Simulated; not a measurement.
# CH4F2SSi: single points with varied inputs, part 2 of 2

Gaussian basis; the settings change from run to run. Earlier steps stand in the parts before.

**6. B97/cc-pVTZ**

Set apart from the defaults: atoms shaken by 0.15 Å, the search for lower states set to full.

Input file in.yaml:

```yaml
crystal:
  periodic: [false, false, false]
  atoms:
    - {symbol: C, position_ang: [0.257323, -0.907788, -1.030571]}
    - {symbol: S, position_ang: [0.940497, -0.945215, 0.384892]}
    - {symbol: Si, position_ang: [-0.125615, 0.836354, 1.198365]}
    - {symbol: F, position_ang: [-1.565930, 0.619487, 0.836050]}
    - {symbol: F, position_ang: [0.345345, 1.805811, 0.507153]}
    - {symbol: H, position_ang: [0.608198, -2.104367, -1.419373]}
    - {symbol: H, position_ang: [0.546766, -0.100815, -1.896751]}
    - {symbol: H, position_ang: [-1.021795, -1.050000, -1.203929]}
    - {symbol: H, position_ang: [0.497534, 1.086271, 2.558590]}
basis:
  gaussian: {orbitals: cc-pVTZ}
hamiltonian: {xc: {name: B97}}
scf: {lower_state_search: full}
```

Launch:

```
$ dft run in.yaml --threads 4 --pin off --events-out ev --progress --plain --max-ram 10444MiB
```

Log, cut to the lines that bear on the results:

```text
Functional definition: B97
  name "B97"
  cite "Becke, J. Chem. Phys. 107, 8554 (1997) doi:10.1063/1.475007"
[...]
      + integral(e_c_pw_opposite_spin*poly(b97_u_opposite, cos0, cos1, cos2))
1264 factors; their error is unknown
[...]
mean field -25245.51124467 eV, -927.7554262196 hartree, gradient 1.8e-5 eV, S^2 0.000000; 0 other end points of the search recorded, 0 dependent functions left out
reference -25245.51126916 eV, -927.7554271194 hartree; 29, 29 occupied and 185, 185 virtual orbitals, 1264 factors
Total energy: -25245.51126916 eV, -927.7554271194 hartree
```

Run time: 4.9 s. Hardware: 4 threads of AMD EPYC 7R43, shared host; peak memory 0.45 GiB.

**7. PBE0/x2c-TZVPPall**

This run has multiplicity 3.

Input file in.yaml:

```yaml
crystal:
  periodic: [false, false, false]
  atoms:
    - {symbol: C, position_ang: [0.190581, -0.971667, -1.160863]}
    - {symbol: S, position_ang: [0.771305, -0.947198, 0.566507]}
    - {symbol: Si, position_ang: [-0.094106, 0.853042, 1.190968]}
    - {symbol: F, position_ang: [-1.671882, 0.831435, 1.003873]}
    - {symbol: F, position_ang: [0.394589, 2.071269, 0.295478]}
    - {symbol: H, position_ang: [0.584068, -1.886956, -1.600247]}
    - {symbol: H, position_ang: [0.576664, -0.115443, -1.711087]}
    - {symbol: H, position_ang: [-0.896936, -0.992844, -1.203278]}
    - {symbol: H, position_ang: [0.234217, 1.112061, 2.601549]}
basis:
  gaussian: {orbitals: x2c-TZVPPall}
magnetization: {spin_polarized: true, initial_magnetization: 2}
hamiltonian: {xc: {name: PBE0}}
output: {forces: true}
```

The command is unchanged.

Log, cut to the lines that bear on the results:

```text
Functional definition: PBE0
  name "PBE0"
  cite "Adamo & Barone, J. Chem. Phys. 110, 6158 (1999) doi:10.1063/1.478522"
  cite "Perdew, Burke & Ernzerhof, Phys. Rev. Lett. 77, 3865 (1996) doi:10.1103/PhysRevLett.77.3865"
  parent pbe
[...]
1337 factors; their error is unknown
[...]
mean field -25289.47582767 eV, -929.3710948444 hartree, gradient 1.8e-5 eV, S^2 2.006753; 2 other end points of the search recorded, 0 dependent functions left out
[...]
reference -25289.47585870 eV, -929.3710959846 hartree; 30, 28 occupied and 203, 205 virtual orbitals, 1337 factors
Total energy: -25289.47585870 eV, -929.3710959846 hartree
Relativity: scalar
Atom 0 at     0.190581    -0.971667    -1.160863 Å, force    -0.364437    -0.949849    -2.684502 eV/Å
Atom 1 at     0.771305    -0.947198     0.566507 Å, force     0.865063    -0.142233     2.249057 eV/Å
Atom 2 at    -0.094106     0.853042     1.190968 Å, force    -0.270790     0.778801     0.568913 eV/Å
Atom 3 at    -1.671882     0.831435     1.003873 Å, force    -0.263985    -0.292221     0.222008 eV/Å
Atom 4 at     0.394589     2.071269     0.295478 Å, force     0.434496     0.123672    -0.017089 eV/Å
Atom 5 at     0.584068    -1.886956    -1.600247 Å, force     0.026987    -0.197108    -0.268896 eV/Å
Atom 6 at     0.576664    -0.115443    -1.711087 Å, force    -0.026093     0.365469    -0.018356 eV/Å
Atom 7 at    -0.896936    -0.992844    -1.203278 Å, force    -0.293668     0.207006     0.073423 eV/Å
Atom 8 at     0.234217     1.112061     2.601549 Å, force    -0.107572     0.106462    -0.124558 eV/Å
Dipole moment:     0.166932    -0.296807    -0.031863 e Å
```

It took 8.5 s on 4 threads of AMD EPYC 7R43, shared host; peak memory 0.81 GiB.

Largest force 2.871 eV/Å, dipole 1.64 D, ⟨S²⟩ 2.007.

**8. PBE-QIDH/6-31G***

Set apart from the defaults: multiplicity 3, atoms shaken by 0.03 Å, density fitting with def2-universal-jkfit, the search for lower states set to off.

Input file in.yaml:

```yaml
crystal:
  periodic: [false, false, false]
  atoms:
    - {symbol: C, position_ang: [0.198580, -0.963243, -1.190332]}
    - {symbol: S, position_ang: [0.747830, -0.953090, 0.568167]}
    - {symbol: Si, position_ang: [-0.062761, 0.840453, 1.181176]}
    - {symbol: F, position_ang: [-1.638646, 0.875066, 1.005370]}
    - {symbol: F, position_ang: [0.421129, 2.057420, 0.275366]}
    - {symbol: H, position_ang: [0.635462, -1.924745, -1.568671]}
    - {symbol: H, position_ang: [0.601970, -0.098507, -1.697744]}
    - {symbol: H, position_ang: [-0.892814, -1.030332, -1.206611]}
    - {symbol: H, position_ang: [0.257995, 1.107370, 2.584164]}
basis:
  gaussian: {orbitals: "6-31G*", fitting: {mean_field: def2-universal-jkfit}}
magnetization: {spin_polarized: true, initial_magnetization: 2}
hamiltonian: {xc: {name: PBE-QIDH}}
scf: {lower_state_search: off}
```

Same command.

Log, cut to the lines that bear on the results:

```text
Functional definition: PBE-QIDH
  name "PBE-QIDH"
  cite "Brémond, Sancho-García, Pérez-Jiménez & Adamo, J. Chem. Phys. 141, 031101 (2014) doi:10.1063/1.4890314"
  cite "Perdew, Burke & Ernzerhof, Phys. Rev. Lett. 77, 3865 (1996) doi:10.1103/PhysRevLett.77.3865"
[...]
557 factors; integrals over basis functions are off by at most 6.9e-2 eV
[...]
mean field -25217.76409253 eV, -926.7357371860 hartree, gradient 3.2e-6 eV, S^2 2.012106; 0 other end points of the search recorded, 0 dependent functions left out
13 core orbitals not correlated: weight in the atoms' cores, before any rotation towards them, 1.000 or more for the frozen orbitals, at most 0.000 for the correlated occupied ones
reference -25217.76410331 eV, -926.7357375823 hartree; 17, 15 occupied and 61, 63 virtual orbitals, 557 factors
second order -20.41409753 eV of doubles, -0.00000000 eV of singles
Total energy: -25224.56880249 eV, -926.9858056646 hartree
Checks for a lower state left out: stability, starts, cluster_reference, orbital_swaps, neighbouring_geometries, increment
```

Wall time 1.6 s (4 threads of AMD EPYC 7R43, shared host).

⟨S²⟩ 2.012.

**9. B97/aug-cc-pVDZ**

This run has a grid of angular degree 47, high accuracy.

Input file in.yaml:

```yaml
crystal:
  periodic: [false, false, false]
  atoms:
    - {symbol: C, position_ang: [0.190581, -0.971667, -1.160863]}
    - {symbol: S, position_ang: [0.771305, -0.947198, 0.566507]}
    - {symbol: Si, position_ang: [-0.094106, 0.853042, 1.190968]}
    - {symbol: F, position_ang: [-1.671882, 0.831435, 1.003873]}
    - {symbol: F, position_ang: [0.394589, 2.071269, 0.295478]}
    - {symbol: H, position_ang: [0.584068, -1.886956, -1.600247]}
    - {symbol: H, position_ang: [0.576664, -0.115443, -1.711087]}
    - {symbol: H, position_ang: [-0.896936, -0.992844, -1.203278]}
    - {symbol: H, position_ang: [0.234217, 1.112061, 2.601549]}
basis:
  gaussian: {orbitals: aug-cc-pVDZ, final_grid: {core_spheres: 20, valence_spheres: 16, degree: 47}}
hamiltonian: {xc: {name: B97}}
accuracy: high
```

Same command.

Log, cut to the lines that bear on the results:

```text
Functional definition: B97
  name "B97"
  cite "Becke, J. Chem. Phys. 107, 8554 (1997) doi:10.1063/1.475007"
[...]
      + integral(e_c_pw_opposite_spin*poly(b97_u_opposite, cos0, cos1, cos2))
3223 factors; integrals over basis functions are off by at most 3.8e-9 eV
[...]
mean field -25249.02852460 eV, -927.8846838728 hartree, gradient 3.9e-8 eV, S^2 0.000000; 0 other end points of the search recorded, 0 dependent functions left out
reference -25249.02853056 eV, -927.8846840919 hartree; 29, 29 occupied and 130, 130 virtual orbitals, 3223 factors
Total energy: -25249.02853056 eV, -927.8846840919 hartree
```

It took 7.5 s on 4 threads of AMD EPYC 7R43, shared host; peak memory 0.85 GiB.

**10. MP2/aug-cc-pVDZ**

Options: the search for lower states set to light.

in.yaml, as its differences from that of step 9:

```diff
@@ -13,4 +13,6 @@
 basis:
-  gaussian: {orbitals: aug-cc-pVDZ, final_grid: {core_spheres: 20, valence_spheres: 16, degree: 47}}
-hamiltonian: {xc: {name: B97}}
-accuracy: high
+  gaussian: {orbitals: aug-cc-pVDZ}
+hamiltonian: {xc: {name: HF}}
+correlation: {method: mp2}
+scf: {lower_state_search: light}
+output: {forces: true}
```

The command is unchanged.

Log, cut to the lines that bear on the results:

```text
Functional definition: HF
  name "HF"
  cite "Fock, Z. Phys. 61, 126 (1930) doi:10.1007/BF01340294"
  parent pbe
[...]
1550 factors; integrals over basis functions are off by at most 1.2e-3 eV
[...]
mean field -25190.22277897 eV, -925.7236125808 hartree, gradient 2.8e-6 eV, S^2 0.000000; 0 other end points of the search recorded, 0 dependent functions left out
13 core orbitals not correlated: weight in the atoms' cores, before any rotation towards them, 1.000 or more for the frozen orbitals, at most 0.000 for the correlated occupied ones
reference -25190.22277897 eV, -925.7236125808 hartree; 16, 16 occupied and 130, 130 virtual orbitals, 1550 factors
second order -21.70265235 eV of doubles, -0.00000000 eV of singles
[...]
Total energy: -25211.92543131 eV, -926.5211703439 hartree
Atom 0 at     0.190581    -0.971667    -1.160863 Å, force    -0.069237     0.040938    -0.130196 eV/Å
Atom 1 at     0.771305    -0.947198     0.566507 Å, force     0.425100    -0.519117     0.329670 eV/Å
Atom 2 at    -0.094106     0.853042     1.190968 Å, force     1.041654    -0.921661     1.425267 eV/Å
Atom 3 at    -1.671882     0.831435     1.003873 Å, force    -1.890949    -0.023619    -0.247007 eV/Å
Atom 4 at     0.394589     2.071269     0.295478 Å, force     0.573359     1.454755    -1.092081 eV/Å
Atom 5 at     0.584068    -1.886956    -1.600247 Å, force     0.106549    -0.268015    -0.154024 eV/Å
Atom 6 at     0.576664    -0.115443    -1.711087 Å, force     0.124770     0.255982    -0.182619 eV/Å
Atom 7 at    -0.896936    -0.992844    -1.203278 Å, force    -0.336880    -0.019337    -0.023795 eV/Å
Atom 8 at     0.234217     1.112061     2.601549 Å, force     0.025635     0.000073     0.074784 eV/Å
Dipole moment:     0.060289    -0.191023    -0.156523 e Å
```

Wall time 6 s (4 threads of AMD EPYC 7R43, shared host); peak memory 0.56 GiB.

Largest force 1.991 eV/Å, dipole 1.22 D.

**11. All runs side by side**

```
            level  charge  multiplicity  geometry  functions  energy (eV)   time
    HF/def2-mTZVP       0             1    shaken        113   -25190.739  2.7 s
    RPBE/def2-SVP      -1             2   relaxed         98   -25237.133  1.1 s
    wB97M-V/6-31G       0             1    shaken         61   -25238.114    6 s
       HF/cc-pVDZ      -1             2    shaken         98   -25185.154  5.5 s
      B97/cc-pVTZ       0             1    shaken        214   -25245.511  4.9 s
PBE0/x2c-TZVPPall       0             3   relaxed        233   -25289.476  8.5 s
  PBE-QIDH/6-31G*       0             3    shaken         91   -25224.569  1.6 s
  B97/aug-cc-pVDZ       0             1   relaxed        159   -25249.029  7.5 s
  MP2/aug-cc-pVDZ       0             1   relaxed        159   -25211.925    6 s
```

**12. Results**

This closing draws on all 2 parts.

```
                                         quantity                     value
                                             runs                         9
                                         quickest      RPBE/def2-SVP, 1.1 s
                                          slowest  PBE0/x2c-TZVPPall, 8.5 s
spread of total energies, same state and geometry                   37.1 eV
```

In words: Run time spans a factor of 7, from RPBE/def2-SVP to PBE0/x2c-TZVPPall. The jobs differ in tasks and options as well as level. The totals spread over 37 eV; they can't be compared across methods or bases. At the PBE0-D4/def2-TZVP geometry and in the same state, the sound runs without point charges leave forces up to 1.99 eV/Å (MP2/aug-cc-pVDZ), against 32.2 eV/Å where the atoms were moved.
